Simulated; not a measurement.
# AlCo3: debugging inputs

The task, for AlCo3: alter the input in ways that users do by mistake, and trace each outcome to its cause.

Program: an electronic-structure code. Level of theory: DFT r2SCAN, scalar-relativistic, plane waves, PAW. These are calculated values, not measurements.

4 further runs of the same task are left out: 3 that didn't finish, 1 set aside as unsound or not needed. Runs told in other sessions of the task aren't counted.

## (1) The system as given

The structure is cubic, space group Pm-3m (No. 221). The conventional cell has a = 3.575 Å, b = 3.575 Å, c = 3.575 Å, α = 90.00°, β = 90.00°, γ = 90.00°. Al (site symmetry m-3m) has 12 Co at 2.53 Å in its first shell of neighbours. Around Co (site symmetry 4/mmm) lie 4 Al at 2.53 Å and 8 Co at 2.53 Å.

Structure file:

```
CELL_PARAMETERS angstrom
3.57495 0.00000 0.00000
0.00000 3.57495 0.00000
0.00000 0.00000 3.57495
ATOMIC_POSITIONS crystal
Al 0.00000 0.00000 0.00000
Co 0.50000 0.50000 0.00000
Co 0.50000 0.00000 0.50000
Co 0.00000 0.50000 0.50000
```

The structure comes from the Materials Project (structure only); it is used as listed.

## (2) The base run, which the others are set against

The input, input.yaml:

```yaml
crystal:
  lattice:
    - [3.574948, 0.0, 0.0]
    - [0.0, 3.574948, 0.0]
    - [0.0, 0.0, 3.574948]
  atoms:
    - { symbol: Al, position: [0.0, 0.0, 0.0] }
    - { symbol: Co, position: [0.5, 0.5, 0.0], spin: 1.81 }
    - { symbol: Co, position: [0.5, 0.0, 0.5], spin: 1.81 }
    - { symbol: Co, position: [0.0, 0.5, 0.5], spin: 1.81 }
basis:
  ecutwfc: 500
kpoints:
  mp_grid: { grid: [12, 12, 12] }
hamiltonian:
  xc: r2scan
scf:
  occupations: { method: gaussian, width: 0.1 }
output:
  forces: true
  stress: true
  eigenvalues: true
  populations: true
  write_density: true
  write_potential: true
  elf: true
  volumetric_format: npy
magnetization:
  spin_polarized: true
```

It was run beforehand and gave: -3983.9308 eV/atom at zero smearing, pressure 1.50 GPa, largest force 0.000 eV/Å, no gap on the mesh, site moments Al -0.06, Co +1.60 (×3) μB, in 21 SCF cycles and 55 s.


## (3) Trial 1

The input, input.yaml:

```yaml
crystal:
  lattice:
    - [3.574948, 0.0, 0.0]
    - [0.0, 3.574948, 0.0]
    - [0.0, 0.0, 3.574948]
  atoms:
    - { symbol: Al, position: [0.0, 0.0, 0.0] }
    - { symbol: Co, position: [0.5, 0.5, 0.0], spin: 0.03 }
    - { symbol: Co, position: [0.5, 0.0, 0.5], spin: 0.03 }
    - { symbol: Co, position: [0.0, 0.5, 0.5], spin: 0.03 }
basis:
  ecutwfc: 500
kpoints:
  mp_grid: { grid: [12, 12, 12] }
hamiltonian:
  xc: r2scan
scf:
  occupations: { method: gaussian, width: 0.1 }
  lower_state_search: "off"
output:
  forces: true
  stress: true
  eigenvalues: true
  populations: true
magnetization:
  spin_polarized: true
```

On the command line:

```sh
dft run input.yaml --threads 1 --pin off --max-ram 2560MiB --backend cpu --events-out ev --progress --plain --runs-dir out
```

Output (excerpt; [...] marks lines left out):

```text
Warning: RAYON_NUM_THREADS=1 ignored (pool sized by the plan → 1); use --threads N
[...]
Pseudopotentials: kind: paw
Pseudopotential: Al, paw, valence charge 3, recommended cutoff 500 eV (meta_gga), Al.paw
Pseudopotential: Co, paw, valence charge 17, recommended cutoff 500 eV (meta_gga), Co.paw
Functional definition: r2SCAN
[...]
Crystal: 4 atoms, lattice volume = 45.689 Å³
Basis set: ecut = 500 eV, 1189 PW (Γ), exchange–correlation on 108×108×108 points (64 copies of the dense FFT grid, shifted against one another)
Bands: 33, of which v1, the nominal top of the filled ones, is band 27 counted from 1 (26 counted from 0)
Symmetry: 48 space group operations
Space group: Pm-3m (ITA 221), of the structure as read, at distance tolerance 3.6e-5 Å
Magnetic group: BNS 221.92 (UNI 1594), of the structure as read, at distance tolerance 3.6e-5 Å
k-points: 84 of 1728
[...]
Starting moments: Σ|m| = 0.09 μB on 3 of 4 sites
[...]
SCF iter   1: F=-15934.262765 eV  HF=-15934.638725 eV  |F-HF|=3.76e-1  |Δ(HF+E_count)|=         —  Δρ=2.16e-2 (↑2.16e-2 ↓1.99e-2)  dr2=8.95e-1  dr2_τ=2.40e-2  dr2_m=1.82e-3  M=0.121 μB ∫|m|=0.124 μB  β_m=1.00  ethr=1.67e-3  ⟨swp⟩=1.0  Hψ=26895  notcnv=0
[...]
spin=Collinear: Kerker preconditioning applied to the charge; magnetization (m = ρ↑ − ρ↓) channel mixes plain (no charge-response kernel on spin).
[...]
this state was not tested for a lower state beside it, because the mixer in use, unlike msr1, does not test its closes by its own steps (another_mixer; see scf.mixing.algorithm and scf.lower_state_search)
SCF converged after 37 iterations
Magnetization: 4.5354 μB (29.2677 up, 24.7323 down)
Absolute magnetization: 5.0842 μB (∫|ρ↑−ρ↓|, with the PAW one-centre terms)
Spin contamination: 0.1586 ħ² per cell (⟨S²⟩ above its minimum at these occupations)
Per-site moments (μB) at R_I (Å): [(-0.06154694371437521, 1.0427463639405803), (1.5969527818506397, 1.0427463639405803), (1.5969527818506402, 1.0427463639405803), (1.5969527818506386, 1.0427463639405803)]
Free energy (F): -15935.729326 eV
[...]
E sigma→0 (E₀):  -15935.723390 eV
Entropy (-TS):   -0.011872 eV (-2.968 meV/atom)
Fermi energy:    16.401740 eV
[...]
--- Forces (eV/Å), atoms counted from 1 ---
  atom   1  Al    -0.00000000     0.00000000    -0.00000000
  atom   2  Co     0.00000000     0.00000000    -0.00000000
  atom   3  Co    -0.00000000    -0.00000000     0.00000000
  atom   4  Co     0.00000000    -0.00000000     0.00000000
[...]
--- Stress (GPa, compression-positive) ---
        1.499948       0.000000       0.000000
        0.000000       1.499948       0.000000
        0.000000       0.000000       1.499948
  P = ⅓ Tr σ = 1.4999 GPa (14.999 kbar)
--- Band table (eV; the first three rows and the last of 168) ---
[...]
--- Löwdin populations: 4 sites ---
  site symbol       q [e]    m [muB]
     0     Al      3.7251    -0.1454
     1     Co     16.5549     1.5973
     2     Co     16.5549     1.5973
     3     Co     16.5549     1.5973
  spilling = 0.011298 (of n_electrons = 54.000000)
```

Run time: 97 s. Hardware: 1 thread of Oxide Virtual Turin-like (Zen 5), shared host; peak memory 0.61 GiB.

The change (starting moments far too small) does no harm here: energy and pressure stay within 1 meV/atom and 0.3 GPa of the sound run.

## (4) Trial 2

The input, input.yaml:

```yaml
crystal:
  lattice:
    - [3.574948, 0.0, 0.0]
    - [0.0, 3.574948, 0.0]
    - [0.0, 0.0, 3.574948]
  atoms:
    - { symbol: Al, position: [0.0, 0.0, 0.0] }
    - { symbol: Co, position: [0.5, 0.5, 0.0], spin: 1.76 }
    - { symbol: Co, position: [0.5, 0.0, 0.5], spin: 1.76 }
    - { symbol: Co, position: [0.0, 0.5, 0.5], spin: 1.76 }
basis:
  ecutwfc: 500
kpoints:
  mp_grid: { grid: [12, 12, 12] }
hamiltonian:
  xc: r2scan
scf:
  occupations: { method: gaussian, width: 0.1 }
  max_iter: 3
output:
  forces: true
  stress: true
  eigenvalues: true
  populations: true
magnetization:
  spin_polarized: true
```

On the command line:

```sh
dft run input.yaml --threads 1 --pin off --max-ram 2560MiB --backend cpu --events-out ev --progress --plain --runs-dir out
```

Output:

```text
Warning: RAYON_NUM_THREADS=1 ignored (pool sized by the plan → 1); use --threads N
Engine: dft, x86_64-unknown-linux-gnu
Pseudopotentials: kind: paw
Pseudopotential: Al, paw, valence charge 3, recommended cutoff 500 eV (meta_gga), Al.paw
Pseudopotential: Co, paw, valence charge 17, recommended cutoff 500 eV (meta_gga), Co.paw
Functional definition: r2SCAN
  parameter k0 = 0.174
  parameter k1 = 0.065
  parameter a1 = 4.9479
  exchange = r2scan_x(k0 = k0, k1 = k1, a1 = a1)
  correlation = r2scan_c
Crystal: 4 atoms, lattice volume = 45.689 Å³
Basis set: ecut = 500 eV, 1189 PW (Γ), exchange–correlation on 108×108×108 points (64 copies of the dense FFT grid, shifted against one another)
Bands: 36, of which v1, the nominal top of the filled ones, is band 27 counted from 1 (26 counted from 0)
Symmetry: 48 space group operations
Space group: Pm-3m (ITA 221), of the structure as read, at distance tolerance 3.6e-5 Å
Magnetic group: BNS 221.92 (UNI 1594), of the structure as read, at distance tolerance 3.6e-5 Å
k-points: 84 of 1728
Non-local potential: Al, projectors of the file, l = 0: 2, l = 1: 2, l = 2: 1
Non-local potential: Co, projectors of the file, l = 0: 3, l = 1: 2, l = 2: 3, l = 3: 1
PAW form: soft (Blöchl's): semilocal exchange-correlation on the pseudo side does not see the compensation charge
PAW frozen core: Al, regenerated for the run's functional (the file was generated under x = pbe(κ = 0.804, μ = 0.2195149727645171), c = pbe(β = 0.06672455060314922))
PAW frozen core: Co, regenerated for the run's functional (the file was generated under x = pbe(κ = 0.804, μ = 0.2195149727645171), c = pbe(β = 0.06672455060314922))
PAW one-centre angular grid: Al, 302 points (default); XC on 160 Gauss nodes
PAW one-centre angular grid: Co, 590 points (default); XC on 160 Gauss nodes
Initial density: superposition of atomic densities (chi_scale 0.1, normalization cell)
Starting moments: Σ|m| = 5.28 μB on 3 of 4 sites
Initial wavefunctions: pseudopotential atomic-orbital guess
Functional: x = r2scan, c = r2scan; τ floored in thin density (d = 2e-4 eV/Å³)
SCF iter   1: F=—  HF=-15933.926036 eV  |F-HF|=—  |Δ(HF+E_count)|=         —  Δρ=8.13e-2 (↑3.15e-2 ↓8.13e-2)  dr2=3.36e0  dr2_τ=3.05e-2  dr2_m=3.01e-1  M=4.838 μB ∫|m|=5.364 μB  β_m=1.00  ethr=3.10e-3  ⟨swp⟩=8.3  Hψ=67179  notcnv=0
Mixer restart at iter 1: flushing history
preconditioner: auto → Kerker (q_TF=auto, 2.805 Å⁻¹)  [metal: Δε(μ)=0.002 eV  Ē_g=8.023 eV  σ=0.100 eV  W_gap=0.01  n_scr=18 (ndim 8)  ℏωp=30.1 eV  f_vac=0.000  D(μ)=6.98/eV (n_scr^D=92)]
spin=Collinear: Kerker preconditioning applied to the charge; magnetization (m = ρ↑ − ρ↓) channel mixes plain (no charge-response kernel on spin).
SCF iter   2: F=—  HF=-15933.171169 eV  |F-HF|=—  |Δ(HF+E_count)|=   7.55e-1  Δρ=1.77e-2 (↑1.77e-2 ↓1.28e-2)  dr2=2.42e-1  dr2_τ=2.21e-2  dr2_m=3.20e-2  M=4.716 μB ∫|m|=5.566 μB  β_m=1.00  ethr=3.10e-3  ⟨swp⟩=7.7  Hψ=52417  notcnv=0  κ⁻¹=1.0e0(r=1)
SCF iter   3: F=—  HF=-15934.224810 eV  |F-HF|=—  |Δ(HF+E_count)|=         —  Δρ=6.69e-2 (↑3.43e-2 ↓6.69e-2)  dr2=5.25e-1  dr2_τ=1.11e-2  dr2_m=9.68e-1  M=5.734 μB ∫|m|=6.601 μB  β_m=1.00  ethr=4.48e-4  ⟨swp⟩=8.2  Hψ=51458  notcnv=0
Mixer restart at iter 3: flushing history
Error: did not converge after 3 iterations: onsite_residual = 1.31e0 (threshold 1.00e-7), under the density mixer `broyden`, which `scf.mixing.algorithm: auto` chose by the deck's other keys (type `scf.mixing.algorithm: broyden` to keep it); raise `scf.max_iter`, which need not help a stalled SCF, or adjust the mixing (`scf.mixing`) or, under a smearing, its width (`scf.occupations.width`, in either direction: another width is another result); this SCF holds its density and magnetisation to the symmetry operations that it keeps, and cannot end on a state that breaks one of them: if the state sought breaks one, re-run with `crystal.symmetry.detect: false`, without `crystal.symmetry.time_reversal: true`, on a non-collinear deck whose state breaks time reversal, with `crystal.symmetry.time_reversal: false` beside it (there exact exchange or a DFT+U term alone can polarise the run; a magnetic state wants starting moments), where the deck allows it (that run may end on another state, and need not converge either); the iterations of this SCF solved its open shells (`scf.mixing.spin_hold`): under `scf.lower_state_search: off` none does, but the run then seeks no lower state either and can end higher; this run sums exchange and correlation on more points than the dense box has (`basis.xc_grid`), where a deck that converges on the dense box may not converge: try another level (where the key is left out runs that use forces, runs that use the stress, dielectric runs by a finite field, finite-displacement phonons, runs of phonons.displacement_patterns under a GGA or a meta-GGA, phonons by method: dfpt, dielectric runs by the response, runs on support functions, runs on PAW files under a meta-GGA or a hybrid on one, runs at kind: all_electron or under a hybrid on a GGA, runs under a text's formulas of a gradient, and runs on PAW files that evaluate rPW86 or Becke's exchange or LYP's correlation can take a finer level, which can go by the root key accuracy; a number is taken as typed), or, where it is served, `1`, the dense box, on which forces and the stress change with where the atoms sit on the grid; a lower level also moves a field's Born charges, by the response (dielectric, § Limitations, in the input reference) or by a finite field; under a meta-GGA, try another mixer (`scf.mixing.algorithm: anderson`); mind that the stability of the state on which such a run converges can go unchecked at the default of `scf.lower_state_search`; see `basis.xc_grid`, Limitations
```

Run time: 42 s. Hardware: 1 thread of Oxide Virtual Turin-like (Zen 5), shared host; peak memory 0.57 GiB.

**Diagnosis.** The run did not converge. The fault is too few SCF iterations allowed. The limit came before the density residual met its threshold. The cure is a higher limit, or the default one.

## (5) What came out

| quantity | value |
| --- | --- |
| trial 1 | starting moments far too small: converged, no harm here |
| trial 2 | too few SCF iterations allowed: not converged |

What this shows: Of the 2 altered inputs in this session: 1 not converged or ended by an error and 1 finished with little harm. The magnetic state reached may not be the lowest one.
